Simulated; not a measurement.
# C₂₆H₂₇Cl₃: single points with varied inputs

How do the results and run time of C₂₆H₂₇Cl₃ respond when the settings are drawn wide?

Program: an electronic-structure code, Gaussian basis. Level of theory: the settings change from run to run. These are calculated values, not measurements.

## (1) The geometry

The geometry comes from an earlier relaxation with r2SCAN-D4/def2-SVP; it is a stationary point, not always the lowest conformer.

56 atoms, charge 0, spin multiplicity 1.

Atoms are counted from 1 here; the program's logs count them from 0.

Bond lengths: C1–C2 1.524 Å, C1–H30 1.104 Å, C1–H31 1.102 Å, C1–H32 1.102 Å, C2–C3 1.539 Å, C2–H33 1.107 Å, C2–H34 1.104 Å, C3–C4 1.540 Å, C3–C23 1.516 Å, C3–H35 1.106 Å, C4–C5 1.536 Å, C4–H36 1.104 Å, C4–H37 1.106 Å, C5–C6 1.540 Å, C5–C16 1.515 Å, C5–H38 1.103 Å, C6–C7 1.541 Å, C6–H39 1.106 Å and more. Angles: C2–C1–H30 110.9°, C2–C1–H31 111.2°, C2–C1–H32 111.6°, H30–C1–H31 107.7°, H30–C1–H32 107.4°, H31–C1–H32 107.8°, C1–C2–C3 113.6°, C1–C2–H33 110.3°, C1–C2–H34 109.1°, C3–C2–H33 109.4°, C3–C2–H34 108.6°, H33–C2–H34 105.5°, C2–C3–C4 112.3°, C2–C3–C23 112.4°, C2–C3–H35 107.4°, C4–C3–C23 109.5°, C4–C3–H35 107.9°, C23–C3–H35 107.0° and more.

## (2) r2SCAN50/6-31G*

Options: density fitting with def2-universal-jkfit.

in.yaml

```yaml
crystal:
  periodic: [false, false, false]
  atoms:
    - {symbol: C, position_ang: [-0.853808, -1.898870, 2.931940]}
    - {symbol: C, position_ang: [-0.364603, -1.331060, 1.605296]}
    - {symbol: C, position_ang: [-1.223720, -0.168586, 1.077646]}
    - {symbol: C, position_ang: [-0.705189, 0.377550, -0.265554]}
    - {symbol: C, position_ang: [0.729577, 0.925964, -0.237684]}
    - {symbol: C, position_ang: [1.176802, 1.439301, -1.618520]}
    - {symbol: C, position_ang: [1.166585, 0.387365, -2.744785]}
    - {symbol: C, position_ang: [1.754735, 0.975897, -4.032082]}
    - {symbol: C, position_ang: [1.881362, -0.885503, -2.333112]}
    - {symbol: C, position_ang: [1.214234, -2.119525, -2.323266]}
    - {symbol: C, position_ang: [1.853140, -3.295671, -1.918715]}
    - {symbol: C, position_ang: [3.189303, -3.236849, -1.518051]}
    - {symbol: Cl, position_ang: [4.000708, -4.691948, -1.004923]}
    - {symbol: C, position_ang: [3.886281, -2.023594, -1.523696]}
    - {symbol: C, position_ang: [3.227622, -0.862210, -1.929427]}
    - {symbol: C, position_ang: [0.912274, 2.000913, 0.814138]}
    - {symbol: C, position_ang: [0.103297, 3.149816, 0.832468]}
    - {symbol: C, position_ang: [0.275628, 4.145928, 1.794482]}
    - {symbol: C, position_ang: [1.277672, 3.996069, 2.758247]}
    - {symbol: Cl, position_ang: [1.500803, 5.234670, 3.965065]}
    - {symbol: C, position_ang: [2.100437, 2.868056, 2.766276]}
    - {symbol: C, position_ang: [1.908677, 1.882447, 1.794248]}
    - {symbol: C, position_ang: [-2.685534, -0.546549, 0.941107]}
    - {symbol: C, position_ang: [-3.684690, 0.190909, 1.592538]}
    - {symbol: C, position_ang: [-5.038029, -0.131766, 1.458300]}
    - {symbol: C, position_ang: [-5.399836, -1.215110, 0.655018]}
    - {symbol: Cl, position_ang: [-7.084216, -1.632769, 0.477163]}
    - {symbol: C, position_ang: [-4.428717, -1.972500, -0.007322]}
    - {symbol: C, position_ang: [-3.083522, -1.631342, 0.141123]}
    - {symbol: H, position_ang: [-0.899437, -1.111855, 3.704902]}
    - {symbol: H, position_ang: [-0.180144, -2.689438, 3.299409]}
    - {symbol: H, position_ang: [-1.863992, -2.330956, 2.841325]}
    - {symbol: H, position_ang: [-0.316719, -2.129186, 0.839360]}
    - {symbol: H, position_ang: [0.673272, -0.974531, 1.725670]}
    - {symbol: H, position_ang: [-1.168441, 0.648428, 1.821760]}
    - {symbol: H, position_ang: [-0.764771, -0.432078, -1.013385]}
    - {symbol: H, position_ang: [-1.394168, 1.166102, -0.620661]}
    - {symbol: H, position_ang: [1.407312, 0.096531, 0.027492]}
    - {symbol: H, position_ang: [2.197787, 1.852286, -1.520785]}
    - {symbol: H, position_ang: [0.538610, 2.289039, -1.924621]}
    - {symbol: H, position_ang: [0.116453, 0.115356, -2.953672]}
    - {symbol: H, position_ang: [1.704734, 0.251631, -4.860007]}
    - {symbol: H, position_ang: [2.812538, 1.255619, -3.893211]}
    - {symbol: H, position_ang: [1.205428, 1.883159, -4.333210]}
    - {symbol: H, position_ang: [0.165654, -2.165257, -2.638635]}
    - {symbol: H, position_ang: [1.325054, -4.252816, -1.913224]}
    - {symbol: H, position_ang: [4.932708, -1.998245, -1.209604]}
    - {symbol: H, position_ang: [3.779597, 0.084352, -1.927464]}
    - {symbol: H, position_ang: [-0.686106, 3.273079, 0.083793]}
    - {symbol: H, position_ang: [-0.356258, 5.037040, 1.803664]}
    - {symbol: H, position_ang: [2.877868, 2.767214, 3.527012]}
    - {symbol: H, position_ang: [2.553707, 0.996996, 1.797711]}
    - {symbol: H, position_ang: [-3.397770, 1.038782, 2.224388]}
    - {symbol: H, position_ang: [-5.810177, 0.447666, 1.970273]}
    - {symbol: H, position_ang: [-4.732325, -2.817762, -0.629817]}
    - {symbol: H, position_ang: [-2.327664, -2.232180, -0.376362]}
basis:
  gaussian: {orbitals: "6-31G*", fitting: {mean_field: def2-universal-jkfit}}
hamiltonian: {xc: {name: r2SCAN50}}
scf: {omitted_lower_state_checks: [starts]}
```

Run with:

```sh
$ dft run in.yaml --threads 2 --pin off --events-out ev --progress --plain --max-ram 32768MiB --backend cuda --devices 0, --max-vram 18GiB
```

Output:

```text
Functional definition: r2SCAN50
  name "r2SCAN50"
  cite "Bursch, Neugebauer, Ehlert & Grimme, J. Chem. Phys. 156, 134105 (2022) doi:10.1063/5.0086040"
  cite "Furness, Kaplan, Ning, Perdew & Sun, J. Phys. Chem. Lett. 11, 8208 (2020) doi:10.1021/acs.jpclett.0c02405"
  cite "Furness, Kaplan, Ning, Perdew & Sun, J. Phys. Chem. Lett. 11, 9248 (2020) doi:10.1021/acs.jpclett.0c03077"
  parent r2scan
  parameter a = 0.5
  parameter k0 = 0.174
  parameter k1 = 0.065
  parameter a1 = 4.9479
  exchange = (1 - a)*r2scan_x(k0 = k0, k1 = k1, a1 = a1) + a*exact_x
  correlation = r2scan_c
these checks for a lower state are left out or cut short: starts
2820 factors; integrals over basis functions are off by at most 8.0e-2 eV
mean field evaluation 1: about -64933.6548 eV, gradient 7.1e1 eV
mean field evaluation 2: about -64939.2172 eV, gradient 5.3e1 eV
mean field evaluation 4: about -64946.1226 eV, gradient 6.2e0 eV
mean field evaluation 8: about -64946.2299 eV, gradient 1.9e-1 eV
mean field evaluation 16: about -64946.2301 eV, gradient 2.1e-4 eV
mean field -64946.23005831 eV, -2386.7299325071 hartree, gradient 5.5e-5 eV, S^2 0.000000; 0 other end points of the search recorded, 0 dependent functions left out
reference -64946.23006965 eV, -2386.7299329239 hartree; 117, 117 occupied and 384, 384 virtual orbitals, 2820 factors
Total energy: -64946.23006965 eV, -2386.7299329239 hartree
Checks for a lower state left out: starts
```

Wall time 11 s (1 × H100 (card shared with other runs) with 2 threads of AMD EPYC 7R13, shared host); peak host memory 1.1 GiB.

## (3) r2SCAN/cc-pVDZ

Options: coordinates scaled by 1.12, density fitting with def2-universal-jkfit.

in.yaml

```yaml
crystal:
  periodic: [false, false, false]
  atoms:
    - {symbol: C, position_ang: [-0.956265, -2.126735, 3.283773]}
    - {symbol: C, position_ang: [-0.408356, -1.490787, 1.797931]}
    - {symbol: C, position_ang: [-1.370567, -0.188816, 1.206963]}
    - {symbol: C, position_ang: [-0.789812, 0.422856, -0.297420]}
    - {symbol: C, position_ang: [0.817126, 1.037079, -0.266206]}
    - {symbol: C, position_ang: [1.318018, 1.612017, -1.812742]}
    - {symbol: C, position_ang: [1.306575, 0.433848, -3.074160]}
    - {symbol: C, position_ang: [1.965303, 1.093004, -4.515932]}
    - {symbol: C, position_ang: [2.107126, -0.991763, -2.613086]}
    - {symbol: C, position_ang: [1.359942, -2.373868, -2.602058]}
    - {symbol: C, position_ang: [2.075517, -3.691152, -2.148961]}
    - {symbol: C, position_ang: [3.572019, -3.625271, -1.700217]}
    - {symbol: Cl, position_ang: [4.480793, -5.254982, -1.125514]}
    - {symbol: C, position_ang: [4.352635, -2.266425, -1.706540]}
    - {symbol: C, position_ang: [3.614937, -0.965676, -2.160958]}
    - {symbol: C, position_ang: [1.021747, 2.241022, 0.911835]}
    - {symbol: C, position_ang: [0.115693, 3.527794, 0.932364]}
    - {symbol: C, position_ang: [0.308704, 4.643439, 2.009820]}
    - {symbol: C, position_ang: [1.430993, 4.475598, 3.089237]}
    - {symbol: Cl, position_ang: [1.680899, 5.862831, 4.440873]}
    - {symbol: C, position_ang: [2.352489, 3.212223, 3.098230]}
    - {symbol: C, position_ang: [2.137718, 2.108340, 2.009557]}
    - {symbol: C, position_ang: [-3.007798, -0.612134, 1.054040]}
    - {symbol: C, position_ang: [-4.126853, 0.213818, 1.783642]}
    - {symbol: C, position_ang: [-5.642592, -0.147578, 1.633296]}
    - {symbol: C, position_ang: [-6.047816, -1.360924, 0.733621]}
    - {symbol: Cl, position_ang: [-7.934322, -1.828701, 0.534423]}
    - {symbol: C, position_ang: [-4.960163, -2.209200, -0.008201]}
    - {symbol: C, position_ang: [-3.453545, -1.827103, 0.158058]}
    - {symbol: H, position_ang: [-1.007369, -1.245277, 4.149491]}
    - {symbol: H, position_ang: [-0.201761, -3.012171, 3.695338]}
    - {symbol: H, position_ang: [-2.087671, -2.610671, 3.182284]}
    - {symbol: H, position_ang: [-0.354725, -2.384688, 0.940084]}
    - {symbol: H, position_ang: [0.754064, -1.091475, 1.932751]}
    - {symbol: H, position_ang: [-1.308654, 0.726239, 2.040371]}
    - {symbol: H, position_ang: [-0.856544, -0.483928, -1.134991]}
    - {symbol: H, position_ang: [-1.561468, 1.306034, -0.695140]}
    - {symbol: H, position_ang: [1.576190, 0.108115, 0.030791]}
    - {symbol: H, position_ang: [2.461521, 2.074561, -1.703279]}
    - {symbol: H, position_ang: [0.603243, 2.563724, -2.155575]}
    - {symbol: H, position_ang: [0.130428, 0.129198, -3.308113]}
    - {symbol: H, position_ang: [1.909302, 0.281826, -5.443208]}
    - {symbol: H, position_ang: [3.150042, 1.406293, -4.360397]}
    - {symbol: H, position_ang: [1.350079, 2.109138, -4.853195]}
    - {symbol: H, position_ang: [0.185533, -2.425087, -2.955272]}
    - {symbol: H, position_ang: [1.484061, -4.763154, -2.142811]}
    - {symbol: H, position_ang: [5.524633, -2.238034, -1.354756]}
    - {symbol: H, position_ang: [4.233148, 0.094475, -2.158759]}
    - {symbol: H, position_ang: [-0.768439, 3.665849, 0.093848]}
    - {symbol: H, position_ang: [-0.399009, 5.641485, 2.020104]}
    - {symbol: H, position_ang: [3.223212, 3.099280, 3.950253]}
    - {symbol: H, position_ang: [2.860152, 1.116635, 2.013436]}
    - {symbol: H, position_ang: [-3.805503, 1.163436, 2.491315]}
    - {symbol: H, position_ang: [-6.507398, 0.501386, 2.206706]}
    - {symbol: H, position_ang: [-5.300204, -3.155893, -0.705395]}
    - {symbol: H, position_ang: [-2.606983, -2.500041, -0.421526]}
basis:
  gaussian: {orbitals: cc-pVDZ, fitting: {mean_field: def2-universal-jkfit}}
hamiltonian: {xc: {name: r2SCAN}}
```

Launched as before.

Output:

```text
Functional definition: r2SCAN
  name "r2SCAN"
  cite "Furness, Kaplan, Ning, Perdew & Sun, J. Phys. Chem. Lett. 11, 8208 (2020) doi:10.1021/acs.jpclett.0c02405"
  cite "Furness, Kaplan, Ning, Perdew & Sun, J. Phys. Chem. Lett. 11, 9248 (2020) doi:10.1021/acs.jpclett.0c03077"
  parent r2scan
  parameter k0 = 0.174
  parameter k1 = 0.065
  parameter a1 = 4.9479
  exchange = r2scan_x(k0 = k0, k1 = k1, a1 = a1)
  correlation = r2scan_c
2820 factors; integrals over basis functions are off by at most 3.1e-1 eV
mean field evaluation 1: about -64911.8283 eV, gradient 8.8e1 eV
mean field evaluation 2: about -64878.6059 eV, gradient 1.3e2 eV
mean field evaluation 4: about -64933.1702 eV, gradient 2.0e1 eV
mean field evaluation 8: about -64934.3565 eV, gradient 7.9e-1 eV
mean field evaluation 16: about -64934.3885 eV, gradient 4.3e-3 eV
mean field -64934.38851414 eV, -2386.2947637852 hartree, gradient 5.3e-5 eV, S^2 0.000000; 0 other end points of the search recorded, 0 dependent functions left out
reference -64934.38854106 eV, -2386.2947647745 hartree; 117, 117 occupied and 436, 436 virtual orbitals, 2820 factors
Total energy: -64934.38854106 eV, -2386.2947647745 hartree
```

Run time: 9 s. Hardware: 1 × H100 (card shared with other runs) with 2 threads of AMD EPYC 7R13, shared host; peak host memory 1.1 GiB.

## (4) r2SCAN0/def2-SVP

Options: multiplicity 3, restricted open-shell orbitals, atoms shaken by 0.03 Å, density fitting with def2-universal-jkfit.

in.yaml

```yaml
crystal:
  periodic: [false, false, false]
  atoms:
    - {symbol: C, position_ang: [-0.842794, -1.917042, 2.940194]}
    - {symbol: C, position_ang: [-0.367473, -1.292302, 1.615264]}
    - {symbol: C, position_ang: [-1.191866, -0.230347, 1.059022]}
    - {symbol: C, position_ang: [-0.672409, 0.397393, -0.188755]}
    - {symbol: C, position_ang: [0.727889, 0.945806, -0.221126]}
    - {symbol: C, position_ang: [1.199873, 1.488890, -1.649684]}
    - {symbol: C, position_ang: [1.109239, 0.368854, -2.756396]}
    - {symbol: C, position_ang: [1.830320, 0.919336, -4.024315]}
    - {symbol: C, position_ang: [1.872723, -0.859432, -2.295754]}
    - {symbol: C, position_ang: [1.194978, -2.145857, -2.353394]}
    - {symbol: C, position_ang: [1.845496, -3.276823, -1.884524]}
    - {symbol: C, position_ang: [3.176704, -3.262413, -1.515845]}
    - {symbol: Cl, position_ang: [3.937861, -4.699586, -0.967774]}
    - {symbol: C, position_ang: [3.921062, -2.012278, -1.529466]}
    - {symbol: C, position_ang: [3.237719, -0.863118, -1.906665]}
    - {symbol: C, position_ang: [0.901900, 2.013136, 0.774910]}
    - {symbol: C, position_ang: [0.043374, 3.124633, 0.845562]}
    - {symbol: C, position_ang: [0.292836, 4.217879, 1.800420]}
    - {symbol: C, position_ang: [1.258318, 3.982566, 2.744944]}
    - {symbol: Cl, position_ang: [1.477671, 5.224275, 3.956517]}
    - {symbol: C, position_ang: [2.126687, 2.833289, 2.730845]}
    - {symbol: C, position_ang: [1.948586, 1.857008, 1.774025]}
    - {symbol: C, position_ang: [-2.671669, -0.521524, 0.898326]}
    - {symbol: C, position_ang: [-3.669708, 0.166230, 1.599087]}
    - {symbol: C, position_ang: [-5.032073, -0.183775, 1.411851]}
    - {symbol: C, position_ang: [-5.387560, -1.244109, 0.649046]}
    - {symbol: Cl, position_ang: [-7.071576, -1.654289, 0.460988]}
    - {symbol: C, position_ang: [-4.428932, -2.004535, -0.032726]}
    - {symbol: C, position_ang: [-3.110996, -1.575683, 0.091441]}
    - {symbol: H, position_ang: [-0.896112, -1.098516, 3.699239]}
    - {symbol: H, position_ang: [-0.238163, -2.674775, 3.323498]}
    - {symbol: H, position_ang: [-1.860797, -2.336619, 2.852944]}
    - {symbol: H, position_ang: [-0.339914, -2.077907, 0.885003]}
    - {symbol: H, position_ang: [0.632860, -0.938874, 1.719142]}
    - {symbol: H, position_ang: [-1.176872, 0.643227, 1.798284]}
    - {symbol: H, position_ang: [-0.734531, -0.395960, -1.070818]}
    - {symbol: H, position_ang: [-1.414050, 1.146179, -0.531763]}
    - {symbol: H, position_ang: [1.374540, 0.117195, -0.005680]}
    - {symbol: H, position_ang: [2.224018, 1.851572, -1.546385]}
    - {symbol: H, position_ang: [0.533067, 2.300288, -1.901975]}
    - {symbol: H, position_ang: [0.131872, 0.126274, -2.930423]}
    - {symbol: H, position_ang: [1.724373, 0.238165, -4.891035]}
    - {symbol: H, position_ang: [2.788037, 1.252960, -3.857790]}
    - {symbol: H, position_ang: [1.171252, 1.903900, -4.312566]}
    - {symbol: H, position_ang: [0.181487, -2.176270, -2.600424]}
    - {symbol: H, position_ang: [1.332316, -4.299798, -1.931337]}
    - {symbol: H, position_ang: [4.973327, -1.994363, -1.213891]}
    - {symbol: H, position_ang: [3.742925, 0.112916, -1.891149]}
    - {symbol: H, position_ang: [-0.724573, 3.271775, 0.089858]}
    - {symbol: H, position_ang: [-0.375998, 5.079827, 1.796044]}
    - {symbol: H, position_ang: [2.864970, 2.754978, 3.529276]}
    - {symbol: H, position_ang: [2.563201, 0.970947, 1.779066]}
    - {symbol: H, position_ang: [-3.367404, 1.071352, 2.250664]}
    - {symbol: H, position_ang: [-5.793584, 0.437931, 1.984783]}
    - {symbol: H, position_ang: [-4.753434, -2.854365, -0.629581]}
    - {symbol: H, position_ang: [-2.343027, -2.270161, -0.372644]}
basis:
  gaussian: {orbitals: def2-SVP, fitting: {mean_field: def2-universal-jkfit}}
magnetization: {spin_polarized: false, initial_magnetization: 2}
hamiltonian: {xc: {name: r2SCAN0}}
scf: {omitted_lower_state_checks: [starts]}
```

Same command.

Output:

```text
Functional definition: r2SCAN0
  name "r2SCAN0"
  cite "Bursch, Neugebauer, Ehlert & Grimme, J. Chem. Phys. 156, 134105 (2022) doi:10.1063/5.0086040"
  cite "Furness, Kaplan, Ning, Perdew & Sun, J. Phys. Chem. Lett. 11, 8208 (2020) doi:10.1021/acs.jpclett.0c02405"
  cite "Furness, Kaplan, Ning, Perdew & Sun, J. Phys. Chem. Lett. 11, 9248 (2020) doi:10.1021/acs.jpclett.0c03077"
  parent r2scan
  parameter a = 0.25
  parameter k0 = 0.174
  parameter k1 = 0.065
  parameter a1 = 4.9479
  exchange = (1 - a)*r2scan_x(k0 = k0, k1 = k1, a1 = a1) + a*exact_x
  correlation = r2scan_c
these checks for a lower state are left out or cut short: starts
2820 factors; integrals over basis functions are off by at most 2.9e-1 eV
mean field evaluation 1: about -64879.7371 eV, gradient 1.0e2 eV
mean field evaluation 2: about -64879.7589 eV, gradient 1.0e2 eV
mean field evaluation 4: about -64823.7337 eV, gradient 1.3e2 eV
mean field evaluation 8: about -64907.4657 eV, gradient 2.5e1 eV
mean field evaluation 16: about -64912.7302 eV, gradient 7.5e-1 eV
mean field evaluation 32: about -64912.7441 eV, gradient 2.3e-3 eV
mean field -64912.74410712 eV, -2385.4993464984 hartree, gradient 1.3e-5 eV, S^2 2.000000; 0 other end points of the search recorded, 0 dependent functions left out
reference -64912.74412674 eV, -2385.4993472193 hartree; 118, 116 occupied and 435, 437 virtual orbitals, 2820 factors
Total energy: -64912.74412674 eV, -2385.4993472193 hartree
Checks for a lower state left out: starts
```

Wall time 19 s (1 × H100 (card shared with other runs) with 2 threads of AMD EPYC 7R13, shared host); peak host memory 1.5 GiB.

[end of part 1 of 2]
